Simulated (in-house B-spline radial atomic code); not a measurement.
# Tb⁴³⁺: excited configurations

Wanted: excitation energies of Tb⁴³⁺ as differences of total energies (ΔSCF).

Method: Dirac-Hartree-Fock, average of configuration, Fermi nucleus, basis-set limit. Code: in-house B-spline radial atomic code version 1.

## (1) The system

| Quantity | Value |
| --- | --- |
| element | terbium (Z = 65) |
| charge | +43 |
| electrons | 22 |
| configuration | [Ar] 3d4 |
| Hamiltonian | Dirac-Coulomb |
| nucleus | Fermi, rms radius 5.060 fm |

Outer shells as boxes (Hund's rule):

[Ar] 3d4
```
[Ar] core
3d [↑ ][↑ ][↑ ][↑ ][  ]
```

The boxes draw the filling by Hund's rule, which heavy ions in jj coupling don't follow; these runs average over all states of the configuration.

Settings, as recorded:

```ini
Z = 65
electrons = 22.0
configuration = [Ar] 3d4
hamiltonian = dirac
method = hf
spin_polarised = False
nucleus = fermi
rms_radius = 5.06
mass_number = 159
atomic_mass = 158.925353707
speed_of_light = 137.035999084
```

From the earlier run of the reference: total energy -10221.020193 hartree. Levels, eight at most:

```csv
orbital,occupation,energy (eV),<r> (bohr)
2s1/2,2,-11158.6,0.09025
2p1/2,2,-10718.3,0.07539
2p3/2,4,-9960.54,0.08213
3s1/2,2,-4080.97,0.2263
3p1/2,2,-3896.43,0.2152
3p3/2,4,-3716.68,0.2261
3d3/2,1.6,-3461.82,0.1965
3d5/2,2.4,-3421.33,0.1998
```

## (2) Configuration [Ne] 3s2 3p5 3d4 7f1

Changes to the settings of step 1:

```diff
@@ -2,3 +2,3 @@
 electrons = 22.0
-configuration = [Ar] 3d4
+configuration = [Ne] 3s2 3p5 3d4 7f1
 hamiltonian = dirac
```

The program writes no log. Results of the run, from its result record (rounded, main fields):

```text
{
  "status": "converged",
  "iterations": 8,
  "energy [hartree]": {"total": -10102.5033003, "kinetic": 11165.5729903, "nuclear": -22682.6451181, "coulomb": 1570.1081727, "exact_exchange": -155.539345188},
  "breit [hartree]": {"gaunt": 11.00715, "retardation": -1.095541, "frequency_dependence": -0.1639425},
  "qed [hartree]": {"self_energy": 8.562693, "uehling": -1.406524, "wichmann_kroll": 0.04554573},
  "recoil [hartree]": 0.02446632,
  "total_with_corrections [hartree]": -10085.5294485,
  "orbitals [hartree, bohr; first row names the columns]": [
    ["name", "occ", "eps", "<r>"],
    ["1s1/2", 2.0, -2016.5262, 0.021498],
    ["2s1/2", 2.0, -414.00621, 0.090159],
    ["2p1/2", 2.0, -397.92855, 0.075385],
    ["2p3/2", 4.0, -370.01857, 0.082128],
    ["3s1/2", 2.0, -152.54358, 0.22539],
    ["3p1/2", 1.6667, -146.11604, 0.21399],
    ["3p3/2", 3.3333, -139.44413, 0.22468],
    ["3d3/2", 1.6, -130.23025, 0.19508],
    ["3d5/2", 2.4, -128.72425, 0.1984],
    ["7f5/2", 0.42857, -20.223532, 1.4936],
    ["7f7/2", 0.57143, -20.189302, 1.4966]
  ],
  "sum_r [bohr^k]": {"-1": 348.9765, "1": 4.542543, "2": 3.174227},
  "energy_minus_base [hartree]": 118.516893,
  "energy_minus_base_with_corrections [hartree]": 118.352185
}
```

It took 0.71 s on 1 thread, shared host.

energy_minus_base is the energy less that of the reference run.

## (3) Configuration [Ne] 3s2 3p5 3d4 5d1

Changes to the settings of step 2:

```diff
@@ -2,3 +2,3 @@
 electrons = 22.0
-configuration = [Ne] 3s2 3p5 3d4 7f1
+configuration = [Ne] 3s2 3p5 3d4 5d1
 hamiltonian = dirac
```

From the record:

```text
{
  "status": "converged",
  "iterations": 8,
  "energy [hartree]": {"total": -10124.0566601, "kinetic": 11187.4475103, "nuclear": -22743.7180352, "coulomb": 1587.93704891, "exact_exchange": -155.723184098},
  "breit [hartree]": {"gaunt": 11.0214, "retardation": -1.098734, "frequency_dependence": -0.1639174},
  "qed [hartree]": {"self_energy": 8.562316, "uehling": -1.406436, "wichmann_kroll": 0.04554287},
  "recoil [hartree]": 0.02447875,
  "total_with_corrections [hartree]": -10107.07201,
  "orbitals [hartree, bohr; first row names the columns]": [
    ["name", "occ", "eps", "<r>"],
    ["1s1/2", 2.0, -2015.5807, 0.021498],
    ["2s1/2", 2.0, -413.111, 0.09017],
    ["2p1/2", 2.0, -397.01984, 0.075395],
    ["2p3/2", 4.0, -369.11657, 0.08214],
    ["3s1/2", 2.0, -151.7772, 0.2255],
    ["3p1/2", 1.6667, -145.33984, 0.21411],
    ["3p3/2", 3.3333, -138.67661, 0.22482],
    ["3d3/2", 1.6, -129.43989, 0.19517],
    ["3d5/2", 2.4, -127.93679, 0.19849],
    ["5d3/2", 0.4, -41.914315, 0.72055],
    ["5d5/2", 0.6, -41.654585, 0.7256]
  ],
  "sum_r [bohr^k]": {"-1": 349.9161, "1": 3.772158, "2": 1.240454},
  "energy_minus_base [hartree]": 96.9635328,
  "energy_minus_base_with_corrections [hartree]": 96.8096233
}
```

It took 0.53 s on 1 thread, shared host.

## (4) Configuration [Ar] 3d3 6f1

Changes to the settings of step 3:

```diff
@@ -2,3 +2,3 @@
 electrons = 22.0
-configuration = [Ne] 3s2 3p5 3d4 5d1
+configuration = [Ar] 3d3 6f1
 hamiltonian = dirac
```

From the record:

```text
{
  "status": "converged",
  "iterations": 7,
  "energy [hartree]": {"total": -10122.382081, "kinetic": 11193.1660192, "nuclear": -22731.8810585, "coulomb": 1575.01451531, "exact_exchange": -158.681557022},
  "breit [hartree]": {"gaunt": 11.11396, "retardation": -1.109461, "frequency_dependence": -0.1686572},
  "qed [hartree]": {"self_energy": 8.573579, "uehling": -1.406931, "wichmann_kroll": 0.04556324},
  "recoil [hartree]": 0.02459397,
  "total_with_corrections [hartree]": -10105.3094359,
  "orbitals [hartree, bohr; first row names the columns]": [
    ["name", "occ", "eps", "<r>"],
    ["1s1/2", 2.0, -2015.9919, 0.021501],
    ["2s1/2", 2.0, -414.03948, 0.090169],
    ["2p1/2", 2.0, -397.92471, 0.075316],
    ["2p3/2", 4.0, -370.03934, 0.08204],
    ["3s1/2", 2.0, -152.66241, 0.22516],
    ["3p1/2", 2.0, -145.93998, 0.21393],
    ["3p3/2", 4.0, -139.24569, 0.22464],
    ["3d3/2", 1.2, -130.30659, 0.19483],
    ["3d5/2", 1.8, -128.79109, 0.19814],
    ["6f5/2", 0.42857, -27.631346, 1.0559],
    ["6f7/2", 0.57143, -27.576874, 1.0584]
  ],
  "sum_r [bohr^k]": {"-1": 349.734, "1": 4.126639, "2": 1.925661},
  "energy_minus_base [hartree]": 98.6381119,
  "energy_minus_base_with_corrections [hartree]": 98.5721974
}
```

Run time: 0.57 s. Hardware: 1 thread, shared host.

## (5) Run with [Ne] 3s2 3p5 3d4 4p1

Changes to the settings of step 4:

```diff
@@ -2,3 +2,3 @@
 electrons = 22.0
-configuration = [Ar] 3d3 6f1
+configuration = [Ne] 3s2 3p5 3d4 4p1
 hamiltonian = dirac
```

From the record:

```text
{
  "status": "converged",
  "iterations": 8,
  "energy [hartree]": {"total": -10154.0058301, "kinetic": 11220.341688, "nuclear": -22825.3485947, "coulomb": 1607.17437348, "exact_exchange": -156.173296862},
  "breit [hartree]": {"gaunt": 11.07551, "retardation": -1.107526, "frequency_dependence": -0.1655674},
  "qed [hartree]": {"self_energy": 8.565346, "uehling": -1.406453, "wichmann_kroll": 0.04554503},
  "recoil [hartree]": 0.02450863,
  "total_with_corrections [hartree]": -10136.9744695,
  "orbitals [hartree, bohr; first row names the columns]": [
    ["name", "occ", "eps", "<r>"],
    ["1s1/2", 2.0, -2014.3945, 0.021499],
    ["2s1/2", 2.0, -412.15266, 0.090188],
    ["2p1/2", 2.0, -396.03493, 0.075408],
    ["2p3/2", 4.0, -368.14756, 0.082155],
    ["3s1/2", 2.0, -151.00059, 0.22565],
    ["3p1/2", 1.6667, -144.566, 0.21421],
    ["3p3/2", 3.3333, -137.91264, 0.22496],
    ["3d3/2", 1.6, -128.62126, 0.19541],
    ["3d5/2", 2.4, -127.1216, 0.19873],
    ["4p1/2", 0.33333, -73.268124, 0.43144],
    ["4p3/2", 0.66667, -70.932588, 0.4465]
  ],
  "sum_r [bohr^k]": {"-1": 351.1719, "1": 3.492076, "2": 0.8682044},
  "energy_minus_base [hartree]": 67.0143628,
  "energy_minus_base_with_corrections [hartree]": 66.9071638
}
```

Wall time 0.51 s (1 thread, shared host).

Radial density 4πr²n(r) and radial functions P(r) = rR(r):

```csv
r (bohr),4πr²n,3p3/2,3d5/2,4p3/2
0.00158,9.233,0.0095,0.0001,0.0058
0.00227,15.98,0.0188,0.0002,0.0115
0.00326,26.58,0.0368,0.0005,0.0224
0.00469,41.88,0.0712,0.0013,0.0433
0.00674,60.85,0.1346,0.0036,0.0818
0.00969,79.08,0.2472,0.0100,0.1501
0.0139,88.62,0.4330,0.0267,0.2623
0.0200,84.65,0.7144,0.0691,0.4310
0.0288,77.34,1.0690,0.1701,0.6390
0.0414,88.04,1.3651,0.3873,0.7983
0.0595,108.1,1.3129,0.7955,0.7195
0.0856,92.86,0.5550,1.4201,0.1857
0.123,60.47,-0.8894,2.0798,-0.6994
0.177,63.02,-2.1652,2.3210,-1.1281
0.254,44.68,-2.1341,1.7740,-0.1547
0.366,11.60,-1.0239,0.7876,1.4803
0.526,2.865,-0.2058,0.1630,1.6059
0.756,0.2720,-0.0126,0.0112,0.5418
1.09,0.001944,-0.0001,0.0001,0.0471
1.56,4.510e-07,0.0000,0.0000,0.0007
```

On the record's full grid the radial density has clear maxima near r = 0.014, 0.059, 0.18 bohr.

X-ray form factor of the spherical density:

```csv
sinθ/λ (1/Å),f (electrons)
0,22.000
0.1,21.936
0.2,21.747
0.3,21.439
0.4,21.023
0.6,19.920
0.8,18.564
1,17.077
1.4,14.100
1.8,11.477
2.5,8.151
4,5.101
6,3.163
```

## (6) Run with [Ar] 3d3 7g1

Changes to the settings of step 5:

```diff
@@ -2,3 +2,3 @@
 electrons = 22.0
-configuration = [Ne] 3s2 3p5 3d4 4p1
+configuration = [Ar] 3d3 7g1
 hamiltonian = dirac
```

From the record:

```text
{
  "status": "converged",
  "iterations": 8,
  "energy [hartree]": {"total": -10114.6516542, "kinetic": 11185.3990701, "nuclear": -22709.5386718, "coulomb": 1568.07901588, "exact_exchange": -158.59106844},
  "breit [hartree]": {"gaunt": 11.11267, "retardation": -1.10908, "frequency_dependence": -0.1686954},
  "qed [hartree]": {"self_energy": 8.573794, "uehling": -1.406958, "wichmann_kroll": 0.04556411},
  "recoil [hartree]": 0.02457274,
  "total_with_corrections [hartree]": -10097.5797885,
  "orbitals [hartree, bohr; first row names the columns]": [
    ["name", "occ", "eps", "<r>"],
    ["1s1/2", 2.0, -2016.3379, 0.021501],
    ["2s1/2", 2.0, -414.38772, 0.090167],
    ["2p1/2", 2.0, -398.2732, 0.075316],
    ["2p3/2", 4.0, -370.38761, 0.082038],
    ["3s1/2", 2.0, -152.96505, 0.22511],
    ["3p1/2", 2.0, -146.24649, 0.21387],
    ["3p3/2", 4.0, -139.54777, 0.22457],
    ["3d3/2", 1.2, -130.62066, 0.19476],
    ["3d5/2", 1.8, -129.10398, 0.19807],
    ["7g7/2", 0.44444, -19.878049, 1.4302],
    ["7g9/2", 0.55556, -19.862739, 1.4316]
  ],
  "sum_r [bohr^k]": {"-1": 349.3903, "1": 4.499627, "2": 2.973947},
  "energy_minus_base [hartree]": 106.368539,
  "energy_minus_base_with_corrections [hartree]": 106.301845
}
```

Run time: 0.7 s. Hardware: 1 thread, shared host.

## (7) All configurations in order

| net move | configuration | energy above the reference (eV) | with Breit, QED, recoil (eV) | largest <r> (bohr) |
| --- | --- | --- | --- | --- |
| 3p → 4p | [Ne] 3s2 3p5 3d4 4p1 | 1823.55 | 1820.64 | 0.447 |
| 3p → 5d | [Ne] 3s2 3p5 3d4 5d1 | 2638.51 | 2634.32 | 0.726 |
| 3d → 6f | [Ar] 3d3 6f1 | 2684.08 | 2682.29 | 1.06 |
| 3d → 7g | [Ar] 3d3 7g1 | 2894.44 | 2892.62 | 1.43 |
| 3p → 7f | [Ne] 3s2 3p5 3d4 7f1 | 3225.01 | 3220.53 | 1.50 |

Quantum defects of the promoted electron, δ = n − ζ/√(−2ε) with ζ = 44 and ε its orbital energy in hartree:

| promotion | δ |
| --- | --- |
| 3p → 4p | 0.326 |
| 3p → 5d | 0.185 |
| 3d → 6f | 0.078 |
| 3d → 7g | 0.020 |
| 3p → 7f | 0.078 |

The lowest of them is 3p → 4p at 1823.55 eV and the highest 3p → 7f at 3225.01 eV. Two partly filled shells share a symmetry and can mix in the average, which may lower the energy, for: 3p → 4p; 3p → 5d. These are averages over configurations, without correlation, not spectroscopic levels.
